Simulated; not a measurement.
# CH6BFGeS: one molecule under many settings, part 2 of 2

Gaussian basis; the settings change from run to run. The steps go on from the part before.

### 7 r2SCANh/aug-cc-pVTZ

Set apart from the defaults: charge +1, multiplicity 2, D3(BJ) with three-body dispersion, high accuracy, the search for lower states set to light.

Contents of in.yaml:

```yaml
crystal:
  periodic: [false, false, false]
  atoms:
    - {symbol: C, position_ang: [-1.008713, 0.839957, 1.017379]}
    - {symbol: S, position_ang: [0.388768, 1.084631, -0.101301]}
    - {symbol: Ge, position_ang: [1.370223, -1.075555, -0.134851]}
    - {symbol: B, position_ang: [-0.003293, -0.298138, -1.512163]}
    - {symbol: F, position_ang: [0.452797, 0.047847, -2.736071]}
    - {symbol: H, position_ang: [-1.411931, -0.165526, 0.907132]}
    - {symbol: H, position_ang: [-1.778054, 1.568782, 0.763400]}
    - {symbol: H, position_ang: [-0.671696, 0.994012, 2.041385]}
    - {symbol: H, position_ang: [0.979076, -1.616122, 1.256285]}
    - {symbol: H, position_ang: [2.875445, -0.743921, -0.106009]}
    - {symbol: H, position_ang: [-1.127224, -0.692967, -1.374686]}
basis:
  gaussian: {orbitals: aug-cc-pVTZ}
total_charge: 1
magnetization: {spin_polarized: true, initial_magnetization: 1}
hamiltonian: {xc: {name: r2SCANh}, dispersion: d3bjatm}
accuracy: high
scf: {lower_state_search: light}
output: {forces: true}
```

Run with:

```bash
$ dft run in.yaml --threads 4 --pin off --events-out ev --progress --plain --max-ram 10444MiB
```

The program printed (excerpt; [...] marks lines left out):

```text
Functional definition: r2SCANh
  name "r2SCANh"
  cite "Bursch, Neugebauer, Ehlert & Grimme, J. Chem. Phys. 156, 134105 (2022) doi:10.1063/5.0086040"
  cite "Furness, Kaplan, Ning, Perdew & Sun, J. Phys. Chem. Lett. 11, 8208 (2020) doi:10.1021/acs.jpclett.0c02405"
  cite "Furness, Kaplan, Ning, Perdew & Sun, J. Phys. Chem. Lett. 11, 9248 (2020) doi:10.1021/acs.jpclett.0c03077"
  parent r2scan
[...]
5805 factors; integrals over basis functions are off by at most 4.6e-9 eV
[...]
mean field -71873.94184322 eV, -2641.3186448308 hartree, gradient 8.5e-8 eV, S^2 0.755758; 2 other end points of the search recorded, 0 dependent functions left out
[...]
reference -71873.94184816 eV, -2641.3186450125 hartree; 37, 36 occupied and 348, 349 virtual orbitals, 5805 factors
Total energy: -71874.02278298 eV, -2641.3216193122 hartree
[...]
Atom 1 at     0.388768     1.084631    -0.101301 Å, force     0.257661    -0.731082    -0.415855 eV/Å
Atom 2 at     1.370223    -1.075555    -0.134851 Å, force     1.510288     0.467503     2.373301 eV/Å
Atom 3 at    -0.003293    -0.298138    -1.512163 Å, force    -1.489751     2.363999    -2.467377 eV/Å
Atom 4 at     0.452797     0.047847    -2.736071 Å, force    -0.063098    -0.817392     1.562477 eV/Å
Atom 5 at    -1.411931    -0.165526     0.907132 Å, force    -0.044007     0.046768    -0.039648 eV/Å
Atom 6 at    -1.778054     1.568782     0.763400 Å, force     0.105770    -0.027165    -0.118938 eV/Å
Atom 7 at    -0.671696     0.994012     2.041385 Å, force     0.040571    -0.017124    -0.126895 eV/Å
Atom 8 at     0.979076    -1.616122     1.256285 Å, force    -0.299844    -0.309769    -0.545099 eV/Å
Atom 9 at     2.875445    -0.743921    -0.106009 Å, force    -0.224598    -0.287344    -0.638765 eV/Å
Atom 10 at    -1.127224    -0.692967    -1.374686 Å, force     0.342359    -0.619230     0.081651 eV/Å
Dipole moment:    -0.219098    -0.133107     0.650692 e Å
```

Wall time 76 s (4 threads of Intel Xeon 6975P-C, shared host); peak memory 6.4 GiB.

Largest force 3.728 eV/Å, ⟨S²⟩ 0.756.

### 8 BLYP/def2-TZVPD

This run has unrestricted orbitals, coordinates scaled by 0.96, D3(BJ) with three-body dispersion, relativity set to none, high accuracy.

Contents of in.yaml:

```yaml
crystal:
  periodic: [false, false, false]
  atoms:
    - {symbol: C, position_ang: [-0.968364, 0.806358, 0.976684]}
    - {symbol: S, position_ang: [0.373217, 1.041245, -0.097249]}
    - {symbol: Ge, position_ang: [1.315414, -1.032532, -0.129457]}
    - {symbol: B, position_ang: [-0.003161, -0.286213, -1.451677]}
    - {symbol: F, position_ang: [0.434685, 0.045933, -2.626628]}
    - {symbol: H, position_ang: [-1.355454, -0.158905, 0.870847]}
    - {symbol: H, position_ang: [-1.706931, 1.506031, 0.732864]}
    - {symbol: H, position_ang: [-0.644828, 0.954251, 1.959729]}
    - {symbol: H, position_ang: [0.939913, -1.551477, 1.206034]}
    - {symbol: H, position_ang: [2.760428, -0.714164, -0.101769]}
    - {symbol: H, position_ang: [-1.082135, -0.665248, -1.319699]}
basis:
  gaussian: {orbitals: def2-TZVPD}
magnetization: {spin_polarized: true, initial_magnetization: 0}
hamiltonian: {xc: {name: BLYP}, dispersion: d3bjatm, pseudopotentials: {relativity: none}}
accuracy: high
```

The command is unchanged.

The program printed:

```text
Functional definition: BLYP
  name "BLYP"
  cite "Becke, Phys. Rev. A 38, 3098 (1988) doi:10.1103/PhysRevA.38.3098"
  cite "Lee, Yang & Parr, Phys. Rev. B 37, 785 (1988) doi:10.1103/PhysRevB.37.785"
  parameter beta = 0.0042
  parameter a = 0.04918
  parameter b = 0.132
  parameter c = 0.2533
  parameter d = 0.349
  exchange = b88_x(beta = beta)
  correlation = lyp_c(a = a, b = b, c = c, d = d)
4358 factors; integrals over basis functions are off by at most 4.4e-9 eV
mean field evaluation 1: about -71872.1886 eV, gradient 5.5e1 eV
mean field evaluation 2: about -71845.3359 eV, gradient 9.3e1 eV
mean field evaluation 4: about -71884.4161 eV, gradient 8.2e0 eV
mean field evaluation 8: about -71884.6545 eV, gradient 5.6e-1 eV
mean field evaluation 16: about -71884.6558 eV, gradient 1.1e-4 eV
mean field -71884.65579390 eV, -2641.7123752561 hartree, gradient 4.2e-8 eV, S^2 0.000000; 0 other end points of the search recorded, 0 dependent functions left out
reference -71884.65585957 eV, -2641.7123776694 hartree; 37, 37 occupied and 231, 231 virtual orbitals, 4358 factors
Total energy: -71885.28546939 eV, -2641.7355154036 hartree
```

It took 12 s on 4 threads of Intel Xeon 6975P-C, shared host; peak memory 2.1 GiB.

⟨S²⟩ 0.000.

### 9 PBE0/ANO-RCC-VTZP

Set apart from the defaults: atoms shaken by 0.03 Å, the search for lower states set to light.

Contents of in.yaml:

```yaml
crystal:
  periodic: [false, false, false]
  atoms:
    - {symbol: C, position_ang: [-1.024143, 0.812538, 1.089178]}
    - {symbol: S, position_ang: [0.379076, 1.068219, -0.085462]}
    - {symbol: Ge, position_ang: [1.382021, -1.090053, -0.096637]}
    - {symbol: B, position_ang: [-0.018694, -0.289179, -1.542141]}
    - {symbol: F, position_ang: [0.455215, 0.032203, -2.661950]}
    - {symbol: H, position_ang: [-1.408349, -0.187230, 0.899121]}
    - {symbol: H, position_ang: [-1.808432, 1.593652, 0.740796]}
    - {symbol: H, position_ang: [-0.653022, 0.972236, 2.024988]}
    - {symbol: H, position_ang: [0.966366, -1.623250, 1.287624]}
    - {symbol: H, position_ang: [2.932895, -0.735065, -0.067293]}
    - {symbol: H, position_ang: [-1.204595, -0.675673, -1.371179]}
basis:
  gaussian: {orbitals: ANO-RCC-VTZP}
hamiltonian: {xc: {name: PBE0}}
scf: {lower_state_search: light}
output: {forces: true}
```

The command is unchanged.

The program printed (excerpt; [...] marks lines left out):

```text
Functional definition: PBE0
  name "PBE0"
  cite "Adamo & Barone, J. Chem. Phys. 110, 6158 (1999) doi:10.1063/1.478522"
  cite "Perdew, Burke & Ernzerhof, Phys. Rev. Lett. 77, 3865 (1996) doi:10.1103/PhysRevLett.77.3865"
  parent pbe
[...]
1952 factors; their error is unknown
[...]
mean field -72495.82297239 eV, -2664.1723548016 hartree, gradient 3.4e-5 eV, S^2 0.000000; 0 other end points of the search recorded, 0 dependent functions left out
[...]
reference -72495.82302971 eV, -2664.1723569081 hartree; 37, 37 occupied and 214, 214 virtual orbitals, 1952 factors
Total energy: -72495.82302971 eV, -2664.1723569081 hartree
Relativity: scalar
Atom 0 at    -1.024143     0.812538     1.089178 Å, force    -1.611117     0.978455    -4.265029 eV/Å
Atom 1 at     0.379076     1.068219    -0.085462 Å, force    -0.141745     0.035280     0.393560 eV/Å
Atom 2 at     1.382021    -1.090053    -0.096637 Å, force     0.357681     0.092205    -0.357110 eV/Å
Atom 3 at    -0.018694    -0.289179    -1.542141 Å, force    -2.246508    -1.331562     4.271808 eV/Å
Atom 4 at     0.455215     0.032203    -2.661950 Å, force     1.409907     0.996898    -3.793150 eV/Å
Atom 5 at    -1.408349    -0.187230     0.899121 Å, force    -0.094751     0.033209     0.329786 eV/Å
Atom 6 at    -1.808432     1.593652     0.740796 Å, force     1.211097    -1.341106     0.955223 eV/Å
Atom 7 at    -0.653022     0.972236     2.024988 Å, force     0.696000     0.375179     2.615381 eV/Å
Atom 8 at     0.966366    -1.623250     1.287624 Å, force     0.092853     0.090308     0.011535 eV/Å
Atom 9 at     2.932895    -0.735065    -0.067293 Å, force    -0.776997    -0.147103     0.070216 eV/Å
Atom 10 at    -1.204595    -0.675673    -1.371179 Å, force     1.103580     0.218239    -0.232218 eV/Å
Dipole moment:    -0.199297     0.000299     0.471283 e Å
```

Run time: 7.5 s. Hardware: 4 threads of Intel Xeon 6975P-C, shared host; peak memory 1.2 GiB.

Largest force 5.007 eV/Å, dipole 2.46 D.

### 10 PBE/def2-SVP

Options: a grid of angular degree 11, D3(BJ) with three-body dispersion.

Contents of in.yaml:

```yaml
crystal:
  periodic: [false, false, false]
  atoms:
    - {symbol: C, position_ang: [-1.008713, 0.839957, 1.017379]}
    - {symbol: S, position_ang: [0.388768, 1.084631, -0.101301]}
    - {symbol: Ge, position_ang: [1.370223, -1.075555, -0.134851]}
    - {symbol: B, position_ang: [-0.003293, -0.298138, -1.512163]}
    - {symbol: F, position_ang: [0.452797, 0.047847, -2.736071]}
    - {symbol: H, position_ang: [-1.411931, -0.165526, 0.907132]}
    - {symbol: H, position_ang: [-1.778054, 1.568782, 0.763400]}
    - {symbol: H, position_ang: [-0.671696, 0.994012, 2.041385]}
    - {symbol: H, position_ang: [0.979076, -1.616122, 1.256285]}
    - {symbol: H, position_ang: [2.875445, -0.743921, -0.106009]}
    - {symbol: H, position_ang: [-1.127224, -0.692967, -1.374686]}
basis:
  gaussian: {orbitals: def2-SVP, final_grid: {core_spheres: 5, valence_spheres: 4, degree: 11}}
hamiltonian: {xc: {name: PBE}, dispersion: d3bjatm}
```

Launched as before.

The program printed:

```text
Functional definition: PBE
  name "PBE"
  cite "Perdew, Burke & Ernzerhof, Phys. Rev. Lett. 77, 3865 (1996) doi:10.1103/PhysRevLett.77.3865"
  parent pbe
  parameter kappa = 0.804
  parameter beta = 0.06672455060314922
  exchange = pbe_x(kappa = kappa, mu = beta*pi^2/3)
  correlation = pbe_c(beta = beta)
1364 factors; their error is unknown
mean field evaluation 1: about -71843.2016 eV, gradient 5.7e1 eV
mean field evaluation 2: about -71830.7853 eV, gradient 9.0e1 eV
mean field evaluation 4: about -71850.4976 eV, gradient 6.8e0 eV
mean field evaluation 8: about -71850.6301 eV, gradient 5.5e-1 eV
mean field evaluation 16: about -71850.5550 eV, gradient 1.7e-4 eV
mean field -71850.55499192 eV, -2640.4591938976 hartree, gradient 5.6e-5 eV, S^2 0.000000; 0 other end points of the search recorded, 0 dependent functions left out
reference -71850.55501766 eV, -2640.4591948435 hartree; 37, 37 occupied and 85, 85 virtual orbitals, 1364 factors
Total energy: -71850.82743409 eV, -2640.4692059626 hartree
```

It took 0.35 s on 4 threads of Intel Xeon 6975P-C, shared host.

### 11 All runs side by side

| level | charge | multiplicity | geometry | functions | energy (eV) | time |
| --- | --- | --- | --- | --- | --- | --- |
| LC-wPBE/x2c-TZVPPall | 0 | 1 | relaxed | 267 | -72499.048 | 1.9 s |
| r2SCAN/aug-pcseg-2 | 0 | 1 | scaled | 385 | -71882.866 | 10 s |
| PBE-QIDH/def2-TZVPD | 0 | 1 | shaken | 268 | -71857.471 | 5.5 s |
| PBEsol/def2-TZVP | 0 | 1 | relaxed | 214 | -71792.372 | 1.2 s |
| PBE-QIDH/aug-cc-pVDZ | 0 | 1 | relaxed | 186 | -71852.632 | 23 s |
| r2SCANh/aug-cc-pVTZ | 1 | 2 | relaxed | 385 | -71874.023 | 76 s |
| BLYP/def2-TZVPD | 0 | 1 | scaled | 268 | -71885.285 | 12 s |
| PBE0/ANO-RCC-VTZP | 0 | 1 | shaken | 251 | -72495.823 | 7.5 s |
| PBE/def2-SVP | 0 | 1 | relaxed | 122 | -71850.827 | 0.35 s |

### 12 Summary of results

The summary covers parts 1 to 2.

| quantity | value |
| --- | --- |
| runs | 9 |
| quickest | PBE/def2-SVP, 0.35 s |
| slowest | r2SCANh/aug-cc-pVTZ, 76 s |
| spread of total energies, same state and geometry | 706.7 eV |
| dipole, same state and geometry | 3.13 to 3.19 D |

In words: Run time spans a factor of 216, from PBE/def2-SVP to r2SCANh/aug-cc-pVTZ. The jobs differ in tasks and options as well as level. Total energies at one charge and spin differ by 707 eV between levels, so only differences within one level mean anything. Some of these runs are scalar-relativistic and others not, which shifts the totals of all-electron atoms past neon by several eV an atom and more; core potentials, where a basis has them, take the core out of the total altogether. At the PBE0-D4/def2-TZVP geometry and in the same state, the sound runs without point charges leave forces up to 0.85 eV/Å (PBE-QIDH/aug-cc-pVDZ), against 5.0 eV/Å where the atoms were moved.
